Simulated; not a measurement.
input.yaml

```yaml
crystal:
  lattice:
    - [5.3485, 0.0, 0.0]
    - [0.0, 5.3485, 0.0]
    - [0.0, 0.0, 22.359875]
  atoms:
    - { symbol: Ca, position: [0.0, 0.0, 0.044723] }
    - { symbol: F, position: [0.75, 0.75, 0.1045232] }
    - { symbol: F, position: [0.25, 0.75, 0.1045232] }
    - { symbol: Ca, position: [0.5, 0.5, 0.044723] }
    - { symbol: F, position: [0.25, 0.25, 0.1045232] }
    - { symbol: F, position: [0.75, 0.25, 0.1045232] }
    - { symbol: Ca, position: [0.0, 0.5, 0.1643234] }
    - { symbol: F, position: [0.75, 0.25, 0.2241236] }
    - { symbol: F, position: [0.25, 0.25, 0.2241236] }
    - { symbol: Ca, position: [0.5, 0.0, 0.1643234] }
    - { symbol: F, position: [0.25, 0.75, 0.2241236] }
    - { symbol: F, position: [0.75, 0.75, 0.2241236] }
    - { symbol: Ca, position: [0.0, 0.0, 0.2839238] }
    - { symbol: F, position: [0.75, 0.75, 0.343724] }
    - { symbol: F, position: [0.25, 0.75, 0.343724] }
    - { symbol: Ca, position: [0.5, 0.5, 0.2839238] }
    - { symbol: F, position: [0.25, 0.25, 0.343724] }
    - { symbol: F, position: [0.75, 0.25, 0.343724] }
    - { symbol: Ca, position: [0.0, 0.5, 0.4035242] }
    - { symbol: F, position: [0.75, 0.25, 0.4633244] }
    - { symbol: F, position: [0.25, 0.25, 0.4633244] }
    - { symbol: Ca, position: [0.5, 0.0, 0.4035242] }
    - { symbol: F, position: [0.25, 0.75, 0.4633244] }
    - { symbol: F, position: [0.75, 0.75, 0.4633244] }
    - { symbol: C, position: [0.4175229, 0.4147595, 0.4870275] }
    - { symbol: F, position: [0.2457906, 0.5059606, 0.5219115] }
    - { symbol: F, position: [0.5892553, 0.3235583, 0.5219115] }
basis:
  ecutwfc: 420.0
kpoints:
  mp_grid: { grid: [3, 3, 1] }
hamiltonian:
  xc: lda
  pseudopotentials: { kind: paw, paw: { folder: soft_1 } }
scf:
  occupations: { method: gaussian, width: 0.02 }
  lower_state_search: "off"
relax:
  f_tol: 0.03
  max_steps: 60
  adjacent_minimum: "off"
  constraints: [{ sites: [0, 1, 2, 3, 4, 5] }]
output:
  write_density: true
  write_potential: true
  elf: true
  volumetric_format: npy
```

Launched with:

```bash
$ dft run input.yaml --threads 4 --pin off --max-ram 10240MiB --backend cpu --events-out ev --progress --plain --runs-dir out
```

Hardware: 4 threads of AMD EPYC 9R45 96-Core Processor (Zen 5), on a shared host.

Task: Roughly how long does this run take, and how much memory?

Result: 93 s, with a peak of 2 GiB, for 20 ionic steps.
